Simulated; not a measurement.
# CrClO under changes of volume

One of the cells (16.348 Å³/atom); the others are scaled copies at fixed shape and fractional positions:

```
CELL_PARAMETERS angstrom
3.19008 0.00000 0.00000
0.00000 3.86656 0.00000
0.00000 0.00000 7.95246
ATOMIC_POSITIONS crystal
Cr 0.50000 0.50000 0.89396
Cr 0.00000 0.00000 0.10604
Cl 0.50000 0.00000 0.31858
Cl 0.00000 0.50000 0.68142
O 0.00000 0.50000 0.05218
O 0.50000 0.00000 0.94782
```

The cell is a database's computed one.

```yaml
Program: an electronic-structure code
Functional: PBE
Potentials_or_basis: built-in PAW
Cutoff: "420 eV (not typed: the program's choice for these potentials)"
k_mesh: 8 × 7 × 4
Occupations: fermi-dirac, width 0.05 eV
Spin: collinear spin, ferromagnetic start
Starting_moments: "[3.0, 3.0, 0.0, 0.0, 0.0, 0.0] μB"
```

```tsv
volume (Å³/atom)	energy over the lowest point (meV/atom)	pressure (GPa)	gap on the mesh (eV)	largest force (eV/Å)
15.368	36.86	10.1	0.83	0.738
15.694	19.44	7.0	0.80	0.496
16.021	7.88	4.3	0.78	0.273
16.348	1.58	1.9	0.75	0.107
16.675	0.00	-0.3	0.73	0.123
17.002	2.66	-2.3	0.70	0.299
17.329	?	?	?	?
```

What does the run at 17.329 Å³/atom give?

Energy over the lowest point 9.12 meV/atom; pressure -4.0 GPa; gap on the mesh 0.68 eV; largest force 0.462 eV/Å.

Worked out: A Birch-Murnaghan fit of order 3 (a polynomial in V^(-2/3)) to the other rows has its minimum at 16.63 Å³/atom with B0 = V·E''(V) = 107 GPa and B' = 4.6 at fixed shape and positions, which overstates the stiffness. It gives 9.10 meV/atom at 17.329 Å³/atom, against the run's 9.12, and -dE/dV = -4.0 GPa, against -4.0. A straight line through the other rows of the gap, of slope -1.26 eV per unit of ln V, extrapolates to 0.68 eV, against the run's 0.68.

Energies are extrapolated to zero smearing.


A mesh can miss the band edges.

Timing: 7 timed runs behind this (PBE single point; inputs of 6 atoms) needed 12 to 16 s of wall time each (median 14 s), on 2 threads of AMD EPYC 7B13 (Zen 3). Launch command: `dft run input.yaml --threads 2 --pin off --max-ram 5120MiB --backend cpu --events-out ev --progress --plain --runs-dir out`. The hosts were shared with other jobs. The program was a development build.
